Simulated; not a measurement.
**GaPH (quartet): one geometry, many settings**

Aim: run GaPH (quartet) at one geometry under a spread of methods and options, and see what each costs and gives.

Computed with an electronic-structure code, Gaussian basis. Level: the settings change from run to run.

27 further runs of the same task are left out: 7 for a known fault of the program, 8 that didn't finish, 12 set aside as unsound or not needed.

**1. What is computed**

The geometry is a PBE0/def2-TZVP stationary point (not a proven minimum) of the parent state, kept for this charge and spin. No spin-orbit coupling is included. The filled d shell of Ga may be among the frozen orbitals whatever the setting's name suggests; the logs give the count.

3 atoms, charge 0, spin multiplicity 4.

Atoms are counted from 1 here; the program's logs count them from 0.

Bond lengths: P1–Ga2 2.128 Å, Ga2–H3 1.551 Å. Angles: P1–Ga2–H3 180.0°.

**2. MP2 on UHF/cc-pVDZ**

The input, in.yaml:

```yaml
crystal:
  periodic: [false, false, false]
  atoms:
    - {symbol: P, position_ang: [0.000000, 0.000000, 1.935800]}
    - {symbol: Ga, position_ang: [0.000000, 0.000000, -0.192200]}
    - {symbol: H, position_ang: [0.000000, 0.000000, -1.743600]}
basis:
  gaussian: {orbitals: cc-pVDZ}
magnetization: {spin_polarized: true, initial_magnetization: 3}
correlation: {method: mp2, electrons: outside_noble_gas}
```

The run is started by

```bash
$ dft run in.yaml --threads 1 --pin off --events-out ev --progress --plain --max-ram 2393MiB
```

What it wrote:

```text
Functional definition: HF
  name "HF"
  cite "Fock, Z. Phys. 61, 126 (1930) doi:10.1007/BF01340294"
  parent pbe
  exchange = exact_x
  correlation = 0
558 factors; integrals over basis functions are off by at most 1.0e-3 eV
mean field evaluation 1: about -61616.4686 eV, gradient 6.4e0 eV
mean field evaluation 2: about -61616.4769 eV, gradient 6.5e0 eV
mean field evaluation 4: about -61617.0294 eV, gradient 8.7e-1 eV
mean field evaluation 8: about -61617.0481 eV, gradient 8.3e-4 eV
mean field evaluation 16: about -61617.6848 eV, gradient 1.7e0 eV
mean field evaluation 32: about -61617.0481 eV, gradient 4.4e-2 eV
mean field evaluation 64: about -61618.1931 eV, gradient 2.4e-6 eV
mean field -61618.19309388 eV, -2264.4268298886 hartree, gradient 1.5e-6 eV, S^2 3.789210; 9 other end points of the search recorded, 0 dependent functions left out
19 core orbitals not correlated: weight in the atoms' cores, before any rotation towards them, 0.995 or more for the frozen orbitals, at most 0.006 for the correlated occupied ones
reference -61618.19309388 eV, -2264.4268298886 hartree; 6, 3 occupied and 25, 28 virtual orbitals, 558 factors
second order -3.22874961 eV of doubles, -0.00000000 eV of singles
Total energy: -61621.42184348 eV, -2264.5454842481 hartree
```

Run time: 3.9 s. Hardware: 1 thread of Arm Neoverse N1, shared host.

From the report: ⟨S²⟩ of the determinant 3.789 (pure quartet: 3.75).

**3. MRCISD+Q(7,6)/cc-pVDZ**

The input, in.yaml:

```yaml
crystal:
  periodic: [false, false, false]
  atoms:
    - {symbol: P, position_ang: [0.000000, 0.000000, 1.935800]}
    - {symbol: Ga, position_ang: [0.000000, 0.000000, -0.192200]}
    - {symbol: H, position_ang: [0.000000, 0.000000, -1.743600]}
basis:
  gaussian: {orbitals: cc-pVDZ, point_charges: [{charge: 1.00, position_ang: [3.907, 0.770, -0.164]}]}
magnetization: {spin_polarized: false, initial_magnetization: 3}
correlation: {method: fic_mrcisd_q, electrons: outside_noble_gas, active_space: {window: {electrons: 7, orbitals: 6}, states: [{multiplicity: 4, weights: [1, 1, 1]}, {multiplicity: 6, weights: [1]}]}}
accuracy: high
```

The command is unchanged.

What it wrote, shortened:

```text
Functional definition: HF
  name "HF"
  cite "Fock, Z. Phys. 61, 126 (1930) doi:10.1007/BF01340294"
  parent pbe
[...]
982 factors; integrals over basis functions are off by at most 4.4e-9 eV
[...]
mean field -61618.56190941 eV, -2264.4403836093 hartree, gradient 2.6e-8 eV, S^2 3.750000; 4 other end points of the search recorded, 0 dependent functions left out
reference -61618.56190941 eV, -2264.4403836093 hartree; 25, 22 occupied and 25, 28 virtual orbitals, 982 factors
state -61618.52129040 eV, -2264.4388908884 hartree
state -61617.74211594 eV, -2264.4102567551 hartree
state -61616.79115201 eV, -2264.3753094754 hartree
contracted CI cycle   1: correlation 0.00000000 eV, 0.0000000000 hartree, residual 1.36e1 eV
contracted CI cycle   2: correlation -3.84060760 eV, -0.1411397259 hartree, residual 2.65e0 eV
[...]
contracted CI cycle   9: correlation -3.93594037 eV, -0.1446431407 hartree, residual 1.73e-3 eV
contracted CI cycle  10: correlation -3.93594046 eV, -0.1446431440 hartree, residual 5.97e-4 eV
contracted CI cycle  11: correlation -3.93594047 eV, -0.1446431444 hartree, residual 2.28e-4 eV
contracted CI cycle  12: correlation -3.93594047 eV, -0.1446431445 hartree, residual 9.90e-5 eV
contracted CI cycle  13: correlation -3.93594047 eV, -0.1446431445 hartree, residual 4.42e-5 eV
contracted CI cycle  14: correlation -3.93594047 eV, -0.1446431445 hartree, residual 1.79e-5 eV
contracted CI cycle  15: correlation -3.93594047 eV, -0.1446431445 hartree, residual 7.00e-6 eV
contracted CI cycle  16: correlation -3.93594047 eV, -0.1446431445 hartree, residual 2.53e-6 eV
contracted CI cycle  17: correlation -3.93594047 eV, -0.1446431445 hartree, residual 8.45e-7 eV
state -61614.07843595 eV, -2264.2756189989 hartree; corrected -61618.48923307 eV, -2264.4377128032 hartree
Total energy: -61621.25472347 eV, -2264.5393427011 hartree
```

Wall time 13 s (1 thread of Arm Neoverse N1, shared host).

From the report: 90 determinants; active occupations (of the averaged states) 1.99, 1.50, 1.21, 1.03, 0.72, 0.55.

**4. MRCISD+Q(3,5)/cc-pVDZ**

The input, in.yaml:

```yaml
crystal:
  periodic: [false, false, false]
  atoms:
    - {symbol: P, position_ang: [0.000000, 0.000000, 1.935800]}
    - {symbol: Ga, position_ang: [0.000000, 0.000000, -0.192200]}
    - {symbol: H, position_ang: [0.000000, 0.000000, -1.743600]}
basis:
  gaussian: {orbitals: cc-pVDZ}
magnetization: {spin_polarized: false, initial_magnetization: 3}
correlation: {method: fic_mrcisd_q, electrons: outside_noble_gas, active_space: {window: {electrons: 3, orbitals: 5}}}
scf: {lower_state_search: off}
```

Launched as before.

What it wrote, shortened:

```text
Functional definition: HF
  name "HF"
  cite "Fock, Z. Phys. 61, 126 (1930) doi:10.1007/BF01340294"
  parent pbe
[...]
558 factors; integrals over basis functions are off by at most 1.0e-3 eV
[...]
mean field -61617.96452786 eV, -2264.4184302422 hartree, gradient 1.3e-6 eV, S^2 3.750000; 0 other end points of the search recorded, 0 dependent functions left out
reference -61617.96452786 eV, -2264.4184302422 hartree; 25, 22 occupied and 25, 28 virtual orbitals, 558 factors
state -61618.08502112 eV, -2264.4228582880 hartree
contracted CI cycle   1: correlation 0.00000000 eV, 0.0000000000 hartree, residual 1.33e1 eV
contracted CI cycle   2: correlation -3.82273247 eV, -0.1404828273 hartree, residual 2.03e0 eV
contracted CI cycle   3: correlation -3.92634675 eV, -0.1442905817 hartree, residual 4.70e-1 eV
contracted CI cycle   4: correlation -3.93222020 eV, -0.1445064270 hartree, residual 1.50e-1 eV
contracted CI cycle   5: correlation -3.93286714 eV, -0.1445302016 hartree, residual 5.48e-2 eV
contracted CI cycle   6: correlation -3.93294406 eV, -0.1445330285 hartree, residual 1.71e-2 eV
contracted CI cycle   7: correlation -3.93295096 eV, -0.1445332819 hartree, residual 5.54e-3 eV
contracted CI cycle   8: correlation -3.93295169 eV, -0.1445333087 hartree, residual 1.88e-3 eV
contracted CI cycle   9: correlation -3.93295178 eV, -0.1445333121 hartree, residual 6.20e-4 eV
state -61618.08502112 eV, -2264.4228582880 hartree; corrected -61622.42532499 eV, -2264.5823615133 hartree
Total energy: -61622.42532499 eV, -2264.5823615133 hartree
Checks for a lower state left out: stability, starts, cluster_reference, orbital_swaps, neighbouring_geometries, increment
```

It took 4.2 s on 1 thread of Arm Neoverse N1, shared host.

From the report: 4 determinants; active occupations 1.00, 1.00, 1.00, 0.00, 0.00.

**5. CCSD(T) on ROHF/cc-pVDZ**

in.yaml, as its differences from that of step 4:

```diff
@@ -9,3 +9,3 @@
 magnetization: {spin_polarized: false, initial_magnetization: 3}
-correlation: {method: fic_mrcisd_q, electrons: outside_noble_gas, active_space: {window: {electrons: 3, orbitals: 5}}}
-scf: {lower_state_search: off}
+correlation: {method: ccsd_t, electrons: outside_noble_gas}
+scf: {omitted_lower_state_checks: [cluster_reference]}
```

Launched as before.

What it wrote, shortened:

```text
Functional definition: HF
  name "HF"
  cite "Fock, Z. Phys. 61, 126 (1930) doi:10.1007/BF01340294"
  parent pbe
[...]
558 factors; integrals over basis functions are off by at most 1.0e-3 eV
[...]
mean field -61617.96452786 eV, -2264.4184302422 hartree, gradient 1.3e-6 eV, S^2 3.750000; 6 other end points of the search recorded, 0 dependent functions left out
19 core orbitals not correlated: weight in the atoms' cores, before any rotation towards them, 0.996 or more for the frozen orbitals, at most 0.005 for the correlated occupied ones
reference -61617.96452786 eV, -2264.4184302422 hartree; 6, 3 occupied and 25, 28 virtual orbitals, 558 factors
second order -3.37297645 eV of doubles, -0.11554841 eV of singles
cycle   1  -4.09524900 eV  change   -6.0e-1 eV  update   6.3e-2
[...]
cycle  11  -4.32102985 eV  change   -6.2e-7 eV  update   4.5e-6
perturbative correction -0.11538444 eV, -0.0042402999 hartree
Total energy: -61622.40094214 eV, -2264.5814654602 hartree
Checks for a lower state left out: cluster_reference
```

It took 3.2 s on 1 thread of Arm Neoverse N1, shared host.

From the report: correlation -4.4364 eV; T1 0.022; largest double amplitude 0.05.

**6. NEVPT2(3,10)/cc-pVDZ**

in.yaml, as its differences from that of step 5:

```diff
@@ -9,3 +9,5 @@
 magnetization: {spin_polarized: false, initial_magnetization: 3}
-correlation: {method: ccsd_t, electrons: outside_noble_gas}
-scf: {omitted_lower_state_checks: [cluster_reference]}
+hamiltonian: {pseudopotentials: {relativity: scalar}}
+correlation: {method: sc_nevpt2, electrons: valence, active_space: {window: {electrons: 3, orbitals: 10}}}
+scf: {lower_state_search: off}
+output: {forces: true}
```

Same command.

What it wrote, shortened:

```text
Functional definition: HF
  name "HF"
  cite "Fock, Z. Phys. 61, 126 (1930) doi:10.1007/BF01340294"
  parent pbe
[...]
558 factors; integrals over basis functions are off by at most 1.0e-3 eV
[...]
mean field -62046.99667145 eV, -2280.1850707109 hartree, gradient 1.9e-6 eV, S^2 3.750000; 0 other end points of the search recorded, 0 dependent functions left out
reference -62046.99667145 eV, -2280.1850707109 hartree; 25, 22 occupied and 25, 28 virtual orbitals, 558 factors
state -62047.21351285 eV, -2280.1930394854 hartree
state -62047.21351285 eV, -2280.1930394854 hartree; corrected -62051.10452658 eV, -2280.3360316024 hartree
[...]
Total energy: -62051.10452658 eV, -2280.3360316024 hartree
Relativity: scalar
Atom 0 at     0.000000     0.000000     1.935800 Å, force     0.000000    -0.000000     3.682326 eV/Å
Atom 1 at     0.000000     0.000000    -0.192200 Å, force    -0.000001     0.000000    -4.115341 eV/Å
Atom 2 at     0.000000     0.000000    -1.743600 Å, force     0.000000    -0.000000     0.433015 eV/Å
Dipole moment:     0.000000    -0.000000     0.129282 e Å
Checks for a lower state left out: stability, starts, cluster_reference, orbital_swaps, neighbouring_geometries, increment
```

Run time: 11 s. Hardware: 1 thread of Arm Neoverse N1, shared host.

From the report: 64 determinants; active occupations 1.00, 0.99, 0.99, 0.00, 0.00, 0.00, 0.00, 0.00, 0.00, 0.00.

**7. CCSD on ROHF/def2-SVPD**

The input, in.yaml:

```yaml
crystal:
  periodic: [false, false, false]
  atoms:
    - {symbol: P, position_ang: [0.000000, 0.000000, 1.935800]}
    - {symbol: Ga, position_ang: [0.000000, 0.000000, -0.192200]}
    - {symbol: H, position_ang: [0.000000, 0.000000, -1.743600]}
basis:
  gaussian: {orbitals: def2-SVPD}
magnetization: {spin_polarized: false, initial_magnetization: 3}
correlation: {method: ccsd, electrons: outside_noble_gas}
accuracy: high
```

The command is unchanged.

What it wrote, shortened:

```text
Functional definition: HF
  name "HF"
  cite "Fock, Z. Phys. 61, 126 (1930) doi:10.1007/BF01340294"
  parent pbe
[...]
1162 factors; integrals over basis functions are off by at most 4.1e-9 eV
[...]
mean field -61609.19821343 eV, -2264.0962741290 hartree, gradient 1.1e-8 eV, S^2 3.750000; 14 other end points of the search recorded, 0 dependent functions left out
[...]
determinant -61609.19821343 eV, -2264.0962741290 hartree, with singles and doubles -61613.75853778 eV, -2264.2638629579 hartree
determinant -61608.20707319 eV, -2264.0598503973 hartree, with singles and doubles -61612.99672383 eV, -2264.2358668115 hartree
determinant -61607.25821356 eV, -2264.0249804489 hartree, with singles and doubles -61611.94477881 eV, -2264.1972085452 hartree
determinant -61606.86474641 eV, -2264.0105207978 hartree, with singles and doubles -61611.60685666 eV, -2264.1847901351 hartree
determinant -61606.68178426 eV, -2264.0037970627 hartree, with singles and doubles -61611.12845726 eV, -2264.1672092817 hartree
determinant -61606.28966112 eV, -2263.9893868034 hartree, with singles and doubles -61611.27789131 eV, -2264.1727008816 hartree
19 core orbitals not correlated: weight in the atoms' cores, before any rotation towards them, 0.994 or more for the frozen orbitals, at most 0.006 for the correlated occupied ones
reference -61609.19821343 eV, -2264.0962741290 hartree; 6, 3 occupied and 45, 48 virtual orbitals, 1162 factors
second order -3.58384813 eV of doubles, -0.12184635 eV of singles
cycle   1  -4.54280537 eV  change   -1.2e-1 eV  update   1.6e-2
[...]
cycle  22  -4.55017538 eV  change  -5.4e-11 eV  update  4.5e-10
Total energy: -61613.74838880 eV, -2264.2634899899 hartree
```

Wall time 32 s (1 thread of Arm Neoverse N1, shared host); peak memory 0.27 GiB.

From the report: correlation -4.5502 eV; T1 0.023; largest double amplitude 0.03.

**8. All runs side by side**

Where basis and cores are those of an earlier UCCSDT(Q)/cc-pVDZ run (-61622.4455 eV), and the state is the same kind, the miss against it is given.

```csv
level,correlated,functions,energy (eV),from UCCSDT(Q) (meV),time
MP2 on UHF/cc-pVDZ,outside noble gas,50,-61621.4218,1023.7,3.9 s
"MRCISD+Q(7,6)/cc-pVDZ (mean of several states, beside a point charge)",outside noble gas,50,-61621.2547,,13 s
"MRCISD+Q(3,5)/cc-pVDZ",outside noble gas,50,-61622.4253,20.2,4.2 s
CCSD(T) on ROHF/cc-pVDZ,outside noble gas,50,-61622.4009,44.6,3.2 s
"NEVPT2(3,10)/cc-pVDZ (relativity set)",valence,50,-62051.1045,,11 s
CCSD on ROHF/def2-SVPD,outside noble gas,70,-61613.7484,,32 s
```

**9. What came out**

```
quantity                           value
    runs                               6
quickest  CCSD(T) on ROHF/cc-pVDZ, 3.2 s
 slowest    CCSD on ROHF/def2-SVPD, 32 s
```

In words: Total energies in different bases, with other cores or another treatment of relativity can't be set against each other. CCSD on ROHF/def2-SVPD took 10 times as long as CCSD(T) on ROHF/cc-pVDZ; the jobs differ in more than the method. Among the correlated runs with a miss given, it spans +20 to +1024 meV.
